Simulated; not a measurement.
# Zr5Sb3: one candidate structure, part 2 of 2

Where does Zr5Sb3 go from the start given, structure listed in a database for this formula (P6_3/mcm, No. 193)?

DFT r2SCAN, scalar-relativistic, plane waves, PAW. Earlier steps stand in the parts before.

### Step 3. The relaxation

File input.yaml:

```yaml
crystal:
  lattice:
    - [8.4954633485, 0.0, 0.0]
    - [-4.2477316742, 7.3572870767, 0.0]
    - [0.0, 0.0, 5.78132546]
  atoms:
    - { symbol: Zr, position: [0.25483397, 0.0, 0.25] }
    - { symbol: Zr, position: [0.25483397, 0.25483397, 0.75] }
    - { symbol: Zr, position: [0.0, 0.74516603, 0.75] }
    - { symbol: Zr, position: [0.0, 0.25483397, 0.25] }
    - { symbol: Zr, position: [0.74516603, 0.74516603, 0.25] }
    - { symbol: Zr, position: [0.74516603, 0.0, 0.75] }
    - { symbol: Zr, position: [0.33333333, 0.66666667, 0.0] }
    - { symbol: Zr, position: [0.66666667, 0.33333333, 0.5] }
    - { symbol: Zr, position: [0.66666667, 0.33333333, 0.0] }
    - { symbol: Zr, position: [0.33333333, 0.66666667, 0.5] }
    - { symbol: Sb, position: [0.61354407, 0.0, 0.25] }
    - { symbol: Sb, position: [0.61354407, 0.61354407, 0.75] }
    - { symbol: Sb, position: [0.0, 0.38645593, 0.75] }
    - { symbol: Sb, position: [0.0, 0.61354407, 0.25] }
    - { symbol: Sb, position: [0.38645593, 0.38645593, 0.25] }
    - { symbol: Sb, position: [0.38645593, 0.0, 0.75] }
basis:
  ecutwfc: 500
kpoints:
  mp_grid: { grid: [6, 6, 8] }
hamiltonian:
  xc: r2scan
scf:
  occupations: { method: gaussian, width: 0.1 }
output:
  forces: true
  stress: true
  eigenvalues: true
  write_density: true
  write_potential: true
  elf: true
  volumetric_format: npy
relax:
  adjacent_minimum: "off"
  f_tol: 0.01
  max_steps: 80
  cell: { stress_tol: 0.05 }
```

Run with:

```console
$ dft run input.yaml --threads 4 --pin off --max-ram 10240MiB --backend cpu --events-out ev --progress --plain --runs-dir out
```

Log:

```text
Warning: RAYON_NUM_THREADS=4 ignored (pool sized by the plan → 4); use --threads N
Engine: dft, x86_64-unknown-linux-gnu
Pseudopotentials: kind: paw
Pseudopotential: Zr, paw, valence charge 12, recommended cutoff 500 eV (meta_gga), Zr.paw
Pseudopotential: Sb, paw, valence charge 15, recommended cutoff 500 eV (meta_gga), Sb.paw
Functional definition: r2SCAN
  parameter k0 = 0.174
  parameter k1 = 0.065
  parameter a1 = 4.9479
  exchange = r2scan_x(k0 = k0, k1 = k1, a1 = a1)
  correlation = r2scan_c
Crystal: 16 atoms, lattice volume = 361.353 Å³
Basis set: ecut = 500 eV, 9189 PW (Γ), exchange–correlation on 256×256×180 points (64 copies of the dense FFT grid, shifted against one another)
Bands: 126, of which v1, the nominal top of the filled ones, is band 105 counted from 1 (104 counted from 0)
Symmetry: 24 space group operations
Space group: P63/mcm (ITA 193), of the structure as read, at distance tolerance 7.1e-5 Å
k-points: 35 of 288
Non-local potential: Zr, projectors of the file, l = 0: 3, l = 1: 2, l = 2: 2, l = 3: 2
Non-local potential: Sb, projectors of the file, l = 0: 2, l = 1: 2, l = 2: 2, l = 3: 2
PAW form: soft (Blöchl's): semilocal exchange-correlation on the pseudo side does not see the compensation charge
PAW frozen core: Zr, regenerated for the run's functional (the file was generated under x = pbe(κ = 0.804, μ = 0.2195149727645171), c = pbe(β = 0.06672455060314922))
PAW frozen core: Sb, regenerated for the run's functional (the file was generated under x = pbe(κ = 0.804, μ = 0.2195149727645171), c = pbe(β = 0.06672455060314922))
PAW one-centre angular grid: Zr, 590 points (default); XC on 160 Gauss nodes
PAW one-centre angular grid: Sb, 590 points (default); XC on 160 Gauss nodes
Initial density: superposition of atomic densities (neutral atoms: chi_scale 0, normalization atom), corrected by the library's trained network
Initial wavefunctions: pseudopotential atomic-orbital guess
Functional: x = r2scan, c = r2scan; τ floored in thin density (d = 2e-4 eV/Å³)
SCF iter   1: F=—  HF=-80957.115916 eV  |F-HF|=—  |Δ(HF+E_count)|=         —  Δρ=8.14e-3  dr2=5.81e-1  dr2_τ=1.02e-1  ethr=1.77e-3  ⟨swp⟩=6.7  Hψ=17282  notcnv=0
preconditioner: auto → Kerker (q_TF=auto, 2.492 Å⁻¹)  [metal: Δε(μ)=0.002 eV  Ē_g=5.861 eV  σ=0.100 eV  W_gap=0.01  n_scr=82 (ndim 8)  ℏωp=16.3 eV  f_vac=0.000  D(μ)=17.31/eV (n_scr^D=148)]
SCF iter   2: F=—  HF=-80957.415449 eV  |F-HF|=—  |Δ(HF+E_count)|=   3.00e-1  Δρ=4.30e-3  dr2=8.99e-2  dr2_τ=7.22e-3  ethr=2.77e-4  ⟨swp⟩=2.0  Hψ=6501  notcnv=0  defer=387
SCF iter   3: F=—  HF=-80957.414133 eV  |F-HF|=—  |Δ(HF+E_count)|=   1.32e-3  Δρ=1.40e-3  dr2=1.27e-2  dr2_τ=1.43e-3  ethr=4.28e-5  ⟨swp⟩=2.0  Hψ=7523  notcnv=0  defer=387
SCF iter   4: F=—  HF=-80957.414977 eV  |F-HF|=—  |Δ(HF+E_count)|=   8.44e-4  Δρ=4.00e-4  dr2=1.28e-3  dr2_τ=2.75e-5  ethr=6.05e-6  ⟨swp⟩=2.0  Hψ=5048  notcnv=0  defer=387
SCF iter   5: F=—  HF=-80957.415095 eV  |F-HF|=—  |Δ(HF+E_count)|=   1.17e-4  Δρ=1.35e-4  dr2=2.29e-4  dr2_τ=6.10e-6  ethr=6.12e-7  ⟨swp⟩=2.0  Hψ=6349  notcnv=0  defer=387
SCF iter   6: F=—  HF=-80957.415106 eV  |F-HF|=—  |Δ(HF+E_count)|=   1.10e-5  Δρ=5.23e-5  dr2=1.59e-5  dr2_τ=5.33e-7  ethr=1.09e-7  ⟨swp⟩=2.0  Hψ=5075  notcnv=0  defer=387
SCF iter   7: F=—  HF=-80957.415323 eV  |F-HF|=—  |Δ(HF+E_count)|=   2.17e-4  Δρ=1.78e-5  dr2=1.54e-6  dr2_τ=9.65e-8  ethr=7.57e-9  ⟨swp⟩=2.0  Hψ=7115  notcnv=0  defer=387
SCF iter   8: F=-80957.415323 eV  HF=-80957.415323 eV  |F-HF|=3.69e-8  |Δ(HF+E_count)|=   7.22e-7  Δρ=3.39e-6  dr2=8.09e-8  dr2_τ=3.64e-9  ethr=4.76e-11  ⟨swp⟩=14.2  Hψ=34457  notcnv=0
SCF 1 converged in 8 iterations: F = -80957.415323 eV  dr2 = 8.09e-8
relax step   1: F+E_penalty+E_count = -80957.41532331 eV  Δ(F+E_penalty+E_count) = +0.000e0 eV  max|allowed force component| = 1.288e-2 eV/Å  Δτ_max = 0.0000 Å  P = -0.149 GPa  Ω = 361.353 Å³  (8 SCF iters, dr2 threshold 1.00e-7 eV, accepted)
[... 14 lines left out ...]
relax step   2: F+E_penalty+E_count = -80957.41487172 eV  Δ(F+E_penalty+E_count) = +4.516e-4 eV  max|allowed force component| = 2.627e-2 eV/Å  Δτ_max = 0.0030 Å  P = +0.328 GPa  Ω = 359.872 Å³  energy of the carried Pulay correction = +5.491e-4 eV  (7 SCF iters, dr2 threshold 7.84e-8 eV, rejected (line search))
[... 13 lines left out ...]
relax step   3: F+E_penalty+E_count = -80957.41575359 eV  Δ(F+E_penalty+E_count) = -4.303e-4 eV  max|allowed force component| = 3.974e-4 eV/Å  Δτ_max = 0.0007 Å  P = -0.002 GPa  Ω = 360.904 Å³  energy of the carried Pulay correction = +1.663e-4 eV  (9 SCF iters, accepted)
[... 8 lines left out ...]
relax step   4: F+E_penalty+E_count = -80957.41557440 eV  Δ(F+E_penalty+E_count) = +1.792e-4 eV  max|allowed force component| = 3.989e-4 eV/Å  Δτ_max = 0.0000 Å  P = -0.002 GPa  Ω = 360.904 Å³  stress off target by 4.34e-3 GPa  SCF on the basis re-selected at this cell (its energy is not comparable with the rows above)  (3 SCF iters)
basis re-selected at this cell: Δ(F+E_penalty+E_count) = +1.792e-4 eV, ΔP = -0.000 GPa vs the last step (what re-selecting the basis moved, of the pressure what is left beyond the Pulay correction that the steps carried, after the strain that the cell walked since its last selection, with what the two solves' SCF thresholds leave and, on support functions, any second-order correction that the steps lacked; it is no measure of the basis error at this ecutwfc). This SCF's stress stands 4.34e-3 GPa from its target on what of the cell is left free (relax.cell.stress_tol is 5.00e-2 GPa) and its largest allowed force component is 3.99e-4 eV/Å (relax.f_tol is 1.00e-2 eV/Å): within both
SCF converged after 3 iterations
Free energy (F): -80957.415574 eV
Harris-Foulkes:  -80957.415574 eV  (|F-HF|=7.28e-11)
Internal energy: -80957.323511 eV  (E = F + TS)
E sigma→0 (E₀):  -80957.369543 eV
Entropy (-TS):   -0.092063 eV (-5.754 meV/atom)
Fermi energy:    14.787143 eV
--- Per-component energies (eV) ---
  E_band       = -1703.472927
  E_kinetic    = 4579.382719
  E_local      = -15058.148909  (includes V_loc(G=0)·N_el)
  E_nonlocal   = 2990.335177
  E_hartree    = 6119.390897
  E_xc         = -2328.492131
  E_vxc        = -2737.233916  (∫ρ·V_xc dr)
  E_paw        = -57339.916599  (= ΣΔE_a)
  E_vpaw       = -3882.068622  (= ΣTr[D̂ρ^β])
  E_aug_tail   = 0.000093  (compensation charges beyond the density's cutoff)
  E_vtau       = 165.478813  (kinetic-family band-sum trace: ∫τ·v_τ [+ j·A + Jᵃ·Aᵃ] dr)
  E_ewald      = -19921.263564
  E_core_change = 1.388805  (= ΣΔE_core)
  E_smearing   = -0.092063  (= −TS)
  E_closure    = 0.000000  (closes the sum)
  Σ components = -80957.415574   (vs F -80957.415574, Δ=0.00e0)
--- Forces (eV/Å), atoms counted from 1 ---
  atom   1  Zr     0.00039891    -0.00000000     0.00000000
  atom   2  Zr     0.00019945     0.00034546     0.00000000
  atom   3  Zr     0.00019945    -0.00034546     0.00000000
  atom   4  Zr    -0.00019945     0.00034546     0.00000000
  atom   5  Zr    -0.00019945    -0.00034546     0.00000000
  atom   6  Zr    -0.00039891     0.00000000     0.00000000
  atom   7  Zr    -0.00000000    -0.00000000    -0.00000000
  atom   8  Zr     0.00000000     0.00000000     0.00000000
  atom   9  Zr     0.00000000     0.00000000    -0.00000000
  atom  10  Zr    -0.00000000     0.00000000     0.00000000
  atom  11  Sb     0.00023102    -0.00000000     0.00000000
  atom  12  Sb     0.00011551     0.00020007     0.00000000
  atom  13  Sb     0.00011551    -0.00020007     0.00000000
  atom  14  Sb    -0.00011551     0.00020007     0.00000000
  atom  15  Sb    -0.00011551    -0.00020007     0.00000000
  atom  16  Sb    -0.00023102     0.00000000     0.00000000
  max |Σ_I F_I| component: 6.32e-19 eV/Å
--- Stress (GPa, compression-positive) ---
       -0.001271      -0.000000       0.000000
       -0.000000      -0.001271       0.000000
        0.000000       0.000000      -0.004338
  P = ⅓ Tr σ = -0.0023 GPa (-0.023 kbar)
--- Band table (eV; the first three rows and the last of 35) ---
  k-point 0: bands = ["-36.3642", "-36.3524", "-36.3524", "-36.3410", "-36.3410", "-36.3403", "-35.7749", "-35.7746", "-35.6090", "-35.6089", "-15.2712", "-15.2712", "-15.2604", "-15.2604", "-15.2604", "-15.2573", "-15.2516", "-15.2516", "-15.2496", "-15.2484", "-15.2473", "-15.2473", "-15.2433", "-15.2427", "-15.2427", "-15.2311", "-15.2266", "-15.2266", "-15.2239", "-15.2239", "-15.2191", "-15.2155", "-15.2155", "-15.2141", "-15.2130", "-15.2130", "-15.2016", "-15.1990", "-15.1986", "-15.1986", "-13.7995", "-13.7916", "-13.7790", "-13.7606", "-13.7597", "-13.7597", "-13.7266", "-13.7266", "-13.6993", "-13.6993", "-13.6916", "-13.6596", "-13.6596", "-13.6536", "-13.6536", "-13.6422", "-13.6422", "-13.6390", "-13.5871", "-13.5376", "-13.2120", "-13.2120", "-13.2073", "-13.2073", "-13.0578", "-13.0578", "-13.0391", "-13.0391", "-12.4073", "-12.4002", "2.5972", "3.7995", "3.7995", "4.6851", "4.6851", "4.9595", "8.7291", "9.1562", "9.8559", "9.8559", "9.9880", "10.1682", "10.1682", "10.2317", "10.2317", "10.7773", "10.7773", "11.8057", "11.8057", "11.9820", "11.9820", "12.0467", "12.4461", "12.7127", "12.8073", "12.8949", "12.8949", "12.9640", "13.4545", "13.4789", "13.5394", "13.5394", "14.0423", "14.6214", "14.6214", "14.8268", "14.8268", "14.9341", "15.1054", "15.1054", "15.9567", "16.5116", "16.5116", "16.5905", "16.5905", "16.7469", "16.9659", "17.0310", "17.0310", "17.1966", "17.1966", "17.2617", "17.2617", "17.5341", "17.7632", "17.7726"]
[... 3 lines left out ...]
--- Relaxed structure (3 steps of the walk, 2 accepted, 1 SCFs on fresh bases) ---
  F+E_penalty+E_count = -80957.41557440 eV   max|allowed force component| = 3.989e-4 eV/Å   (the final SCF, on the basis selected at the relaxed cell)
  cell:  # Å, volume = 360.9041 Å³
    - [8.490935295996568, -2.8852364373465407e-11, 0.0]
    - [-4.245467647973298, 7.353365668237395, 0.0]
    - [0.0, 0.0, 5.780296430883471]
  atoms:
    - { symbol: Zr, position: [0.2547618780464622, 1.3819940350161064e-21, 0.24999999999999997] }
    - { symbol: Zr, position: [0.2547618780464623, 0.2547618780464623, 0.75] }
    - { symbol: Zr, position: [5.551115123125783e-17, 0.7452381219535378, 0.75] }
    - { symbol: Zr, position: [5.551115123125783e-17, 0.2547618780464622, 0.24999999999999997] }
    - { symbol: Zr, position: [0.7452381219535379, 0.7452381219535378, 0.24999999999999997] }
    - { symbol: Zr, position: [0.7452381219535379, -3.5852940038696235e-21, 0.75] }
    - { symbol: Zr, position: [0.33333333333333326, 0.6666666666666665, 0.0] }
    - { symbol: Zr, position: [0.6666666666666666, 0.33333333333333337, 0.49999999999999994] }
    - { symbol: Zr, position: [0.6666666666666666, 0.33333333333333337, 0.0] }
    - { symbol: Zr, position: [0.33333333333333326, 0.6666666666666665, 0.49999999999999994] }
    - { symbol: Sb, position: [0.6136219684592994, -2.689932383092059e-21, 0.24999999999999997] }
    - { symbol: Sb, position: [0.6136219684592992, 0.6136219684592992, 0.75] }
    - { symbol: Sb, position: [-2.7755575615628914e-17, 0.38637803154070066, 0.75] }
    - { symbol: Sb, position: [5.551115123125783e-17, 0.6136219684592994, 0.24999999999999997] }
    - { symbol: Sb, position: [0.38637803154070066, 0.38637803154070066, 0.24999999999999997] }
    - { symbol: Sb, position: [0.38637803154070066, 4.866322122901502e-22, 0.75] }
```

It took 6.8 min on 4 threads of AMD EPYC 7R43 (Zen 3), shared host; peak memory 3.1 GiB.

Relaxation path:

```csv
step,E - E(step 1) (eV/cell),largest force component (eV/Å),pressure (GPa),volume (Å³)
1,0.0000,0.0129,-0.15,361.35
2,0.0005,0.0263,0.33,359.87
3,-0.0004,0.0004,0.00,360.90
4,-0.0003,0.0004,0.00,360.90
```

Step 1 is the start. Step 4 repeats the geometry before it on a plane-wave basis chosen anew for that cell, so its energy need not be comparable with the rows above. Step 2 was tried and not accepted.

|  | before | after | change |
| --- | --- | --- | --- |
| a (Å) | 8.495 | 8.491 | -0.1 % |
| b (Å) | 8.495 | 8.491 | -0.1 % |
| c (Å) | 5.781 | 5.780 | 0.0 % |
| volume (Å³/atom) | 22.58 | 22.56 | -0.1 % |
| shortest distance (Å) | 2.891 | 2.889 | -0.1 % |
| space group (0.01 Å) | P6_3/mcm | P6_3/mcm | same |

Forces and stress were held to the start's 24 operations: a distortion of lower symmetry was not tested.

Density in a lattice plane of the grid's cell (edges 8.49 and 8.49 Å, at 0.250 of the third edge), which holds Zr and Sb.

Values in e/Å³, 12 rows by 12 columns:
```
 0.08  0.19  1.98  2.30  0.31  0.25  0.88  3.05  0.60  0.23  0.19  0.09
 0.14  0.22  0.27  0.19  0.16  0.23  0.35  0.31  0.29  2.01  1.75  0.19
 0.40  0.56  0.31  0.18  0.21  0.22  0.18  0.19  2.34  3.06  2.01  0.23
 7.31  2.82  0.35  0.22  0.32  0.21  0.16  0.27  2.37  2.34  0.29  0.60
14.88  0.96  0.24  0.21  0.22  0.23  0.25  0.21  0.27  0.19  0.31  3.05
 0.66  0.25  0.16  0.18  0.36  0.93  0.63  0.25  0.16  0.18  0.35  0.88
 0.21  0.27  0.19  0.31  3.11 14.53  0.93  0.23  0.21  0.22  0.23  0.25
 2.46  2.25  0.27  0.57  6.55  3.11  0.36  0.22  0.32  0.21  0.16  0.31
 2.93  2.06  0.22  0.40  0.57  0.31  0.18  0.21  0.22  0.18  0.19  2.30
 1.80  0.21  0.14  0.22  0.27  0.19  0.16  0.24  0.35  0.31  0.27  1.98
 0.10  0.08  0.21  2.06  2.25  0.27  0.25  0.96  2.82  0.56  0.22  0.19
 0.07  0.10  1.80  2.93  2.46  0.21  0.66 14.88  7.31  0.40  0.14  0.08
```
Columns run along the first of these edges and rows up along the second, over one cell in 12 and 12 even steps from the bottom left corner. Atoms in the plane (fractional): Zr at (0.25, 0.00), Zr at (0.00, 0.25), Zr at (0.75, 0.75), Sb at (0.61, 1.00), Sb at (0.00, 0.61), Sb at (0.39, 0.39).

ELF in the same plane.

Ten even steps from '0' (0.00) to '9' (0.81):
```
311598895156310035642112
321488742576433454222101
442122135677656522797312
665433455556665148889514
554566544334552396179336
222466434434542797893254
001465344445631589722541
003674433467741133126420
135765445676664333466420
467655566533467655566543
543335663101367644457766
123214641001476443346763
899414420003664344456423
779515432246643443454259
079336644566544334552396
894256654344555566641598
621343222124677655641488
012213788523775333552221
232149879614641002464211
420297059326410003575433
```
Columns run along the first of these edges and rows up along the second, over one cell in 24 and 20 even steps from the bottom left corner. Atoms in the plane (fractional): Zr at (0.25, 0.00), Zr at (0.00, 0.25), Zr at (0.75, 0.75), Sb at (0.61, 1.00), Sb at (0.00, 0.61), Sb at (0.39, 0.39).

Both are smooth fields of the valence electrons: close to the nuclei they are not physical.

The highest ELF values outside the cores: 0.65 beside Sb, off the lines to its neighbours, 1.4 Å from Sb; 0.62 between the atoms, 2.6 Å from Zr.

### Step 4. Results

The summary covers parts 1 to 2. Changes of volume or cell count from the first structure of part 1.

Formation energies count from the elements, computed with the same settings in runs not shown here.

```
                          quantity                                                                       value
                              cell  a = 8.491 Å, b = 8.491 Å, c = 5.780 Å, α = 90.00°, β = 90.00°, γ = 120.00°
                       space group                                                          P6_3/mcm (No. 193)
                            volume                                                               22.56 Å³/atom
                   gap on the mesh                                                                none (metal)
formation energy from the elements                                                              -0.774 eV/atom
```

What this shows: The space group stayed P6_3/mcm, and from the first guess the volume went from 22.58 to 22.56 Å³/atom. With -0.77 eV/atom it lies under the elements, which doesn't yet make it stable against other compounds of them. Spin-orbit coupling is left out for Sb.
